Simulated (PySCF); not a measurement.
# GeO (SMILES [O]=[Ge]): CAM-B3LYP/cc-pVTZ

What is the energy change on altering one bond length of GeO at CAM-B3LYP/cc-pVTZ? Input form: a Python script.

The calculation is run with PySCF 2.14.0.

9 further runs of the same task are left out: 4 that didn't finish, 5 set aside as unsound or not needed.

### 1 The structure to begin with

GeO: 2 atoms, total charge 0, spin state singlet. As SMILES, `[O]=[Ge]`. The shape comes from GFN2-xTB, which is rough for such elements, and wasn't checked as a minimum.

Bond lengths: O1–Ge2 1.576 Å.

### 2 The energy at CAM-B3LYP/cc-pVTZ

Input file geometry.xyz:

```xyz
2
GeO
O      0.000000     0.000000     0.000000
Ge     0.000000     0.000000     1.576490
```

Input file calc.py:

```python
# GeO
from pyscf import gto, dft

molecule = gto.M(
    atom='geometry.xyz',
    basis='cc-pvtz',
    max_memory=1860,
    charge=0,
    spin=0,
    verbose=4,
)

ks = dft.RKS(molecule)
ks.xc = 'cam-b3lyp'
ks.conv_tol = 1e-10
ks.grids.level = 5
ks.kernel()
if not ks.converged:
    ks = ks.newton().run(ks.mo_coeff, ks.mo_occ)

etot = ks.e_tot
print('E(%s) = %.9f' % ('CAM-B3LYP', etot))
```

Started as:

```sh
$ OMP_NUM_THREADS=1 python calc.py
```

Standard output:

```text
PySCF version 2.14.0

[INPUT] num. atoms = 2
[INPUT] num. electrons = 40
[INPUT] charge = 0
[INPUT] spin (= nelec alpha-beta = 2S) = 0
[INPUT] symmetry False subgroup None
[INPUT] Mole.unit = angstrom
[INPUT] Symbol           X                Y                Z      unit          X                Y                Z       unit  Magmom
[INPUT]  1 O      0.000000000000   0.000000000000   0.000000000000 AA    0.000000000000   0.000000000000   0.000000000000 Bohr   0.0
[INPUT]  2 Ge     0.000000000000   0.000000000000   1.576490000000 AA    0.000000000000   0.000000000000   2.979134338116 Bohr   0.0

nuclear repulsion = 85.9310024139195
number of shells = 19
number of NR pGTOs = 153
number of NR cGTOs = 73
basis = cc-pvtz
ecp = {}

******** <class 'pyscf.dft.rks.RKS'> ********
method = RKS
initial guess = minao
damping factor = 0
level_shift factor = 0
DIIS = <class 'pyscf.scf.diis.CDIIS'>
diis_start_cycle = 1
diis_space = 8
diis_damp = 0
SCF conv_tol = 1e-10
SCF conv_tol_grad = None
SCF max_cycles = 50
direct_scf = True
direct_scf_tol = 1e-13
XC library pyscf.dft.libxc version 7.0.0
    S. Lehtola, C. Steigemann, M. J.T. Oliveira, and M. A.L. Marques.,  SoftwareX 7, 1–5 (2018)
XC functionals = cam-b3lyp
    T. Yanai, D. P. Tew, and N. C. Handy.,  Chem. Phys. Lett. 393, 51 (2004)
radial grids:
    Treutler-Ahlrichs [JCP 102, 346 (1995); DOI:10.1063/1.469408] (M4) radial grids

becke partition: Becke, JCP 88, 2547 (1988); DOI:10.1063/1.454033
pruning grids: <function nwchem_prune>
grids dens level: 5
symmetrized grids: False
atomic radii adjust function: <function treutler_atomic_radii_adjust>
small_rho_cutoff = 0
Set gradient conv threshold to 1e-05
Initial guess from minao.
tot grids = 87720
init E= -2151.76978553611
  HOMO = -0.339100120187981  LUMO = -0.0703394587027522  gap/eV = 7.31335
cycle= 1 E= -2152.12195752268  delta_E= -0.352  |g|= 1.15  |ddm|= 1.32
  HOMO = -0.124608135845818  LUMO = 0.0368178903012769  gap/eV = 4.39263
cycle= 2 E= -2149.93405460374  delta_E= 2.19  |g|= 3.08  |ddm|= 1.94
  HOMO = -0.36574649912211  LUMO = -0.0461606589836082  gap/eV = 8.69637
cycle= 3 E= -2152.38429276974  delta_E= -2.45  |g|= 0.189  |ddm|= 1.57
  HOMO = -0.354374965091338  LUMO = -0.0315260197202201  gap/eV = 8.78517
cycle= 4 E= -2152.392886117  delta_E= -0.00859  |g|= 0.101  |ddm|= 0.19
  HOMO = -0.362636808586913  LUMO = -0.0324933453645287  gap/eV = 8.98366
cycle= 5 E= -2152.39415833003  delta_E= -0.00127  |g|= 0.0197  |ddm|= 0.0588
  HOMO = -0.362334654146981  LUMO = -0.0306954621384887  gap/eV = 9.02436
cycle= 6 E= -2152.39422813151  delta_E= -6.98e-05  |g|= 0.00723  |ddm|= 0.0111
  HOMO = -0.362806653634292  LUMO = -0.0307604720555766  gap/eV = 9.03544
cycle= 7 E= -2152.39423824294  delta_E= -1.01e-05  |g|= 0.00162  |ddm|= 0.0033
  HOMO = -0.362928060497936  LUMO = -0.0308217429072572  gap/eV = 9.03707
cycle= 8 E= -2152.3942387364  delta_E= -4.93e-07  |g|= 0.000359  |ddm|= 0.000691
  HOMO = -0.362941894447024  LUMO = -0.0308200325608257  gap/eV = 9.03750
cycle= 9 E= -2152.39423876196  delta_E= -2.56e-08  |g|= 1.03e-05  |ddm|= 0.000169
  HOMO = -0.362943212835885  LUMO = -0.0308204017614081  gap/eV = 9.03752
cycle= 10 E= -2152.39423876198  delta_E= -2.36e-11  |g|= 7.19e-07  |ddm|= 7.86e-06
  HOMO = -0.362943021652219  LUMO = -0.0308202984276832  gap/eV = 9.03752
Extra cycle  E= -2152.39423876198  delta_E= 4.55e-12  |g|= 1.32e-06  |ddm|= 1.4e-06
converged SCF energy = -2152.39423876198
E(CAM-B3LYP) = -2152.394238762
```

Wall time 12 s (1 thread of Arm Neoverse V2, shared host); peak memory 0.34 GiB.

### 3 The distorted shape

Input file run.py:

```python
from pyscf import gto, dft

molecule = gto.M(
    atom='O 0.000000 0.000000 -1.891810; Ge 0.000000 0.000000 1.576490',
    max_memory=1860,
    spin=0,
    verbose=3,
    basis='cc-pvtz',
)

myscf = dft.RKS(molecule, xc='cam-b3lyp')
myscf.grids.level = 5
myscf.conv_tol = 1e-10
myscf.kernel()
if not myscf.converged:
    myscf = myscf.newton().run(myscf.mo_coeff, myscf.mo_occ)

e_final = myscf.e_tot
print(f'total energy: {e_final:.8f} hartree')
```

Started as:

```sh
$ OMP_NUM_THREADS=1 python run.py
```

Standard output:

```text
SCF not converged.
SCF energy = -2152.01331184121
converged SCF energy = -2152.05169458139
total energy: -2152.05169458 hartree
```

It took 91 s on 1 thread of Arm Neoverse V2, shared host; peak memory 0.37 GiB.

### 4 Results

Level: CAM-B3LYP/cc-pVTZ.

```
                                                          quantity           value
                                         first shape: total energy  -2152.39424 Eh
                                        first shape: dipole moment          3.16 D
                                          first shape: HOMO energy        -9.88 eV
                                          first shape: LUMO energy        -0.84 eV
                                        first shape: HOMO–LUMO gap         9.04 eV
                                     distorted shape: total energy  -2152.05169 Eh
                                    distorted shape: dipole moment          6.15 D
                                      distorted shape: HOMO energy        -6.89 eV
                                      distorted shape: LUMO energy        -3.33 eV
                                    distorted shape: HOMO–LUMO gap         3.56 eV
energy change with the O1–Ge2 bond stretched from 1.576 to 3.468 Å        9.321 eV
```

In words: One bond (distorted shape) is far stretched, which a spin-restricted single reference describes badly; a broken-symmetry solution may lie lower. With the O1–Ge2 bond stretched from 1.576 to 3.468 Å the energy rises by 9.32 eV (215 kcal/mol). The first shape isn't relaxed at this level, so the change isn't measured from a minimum. A restricted reference can't describe the breaking bond well at this length.
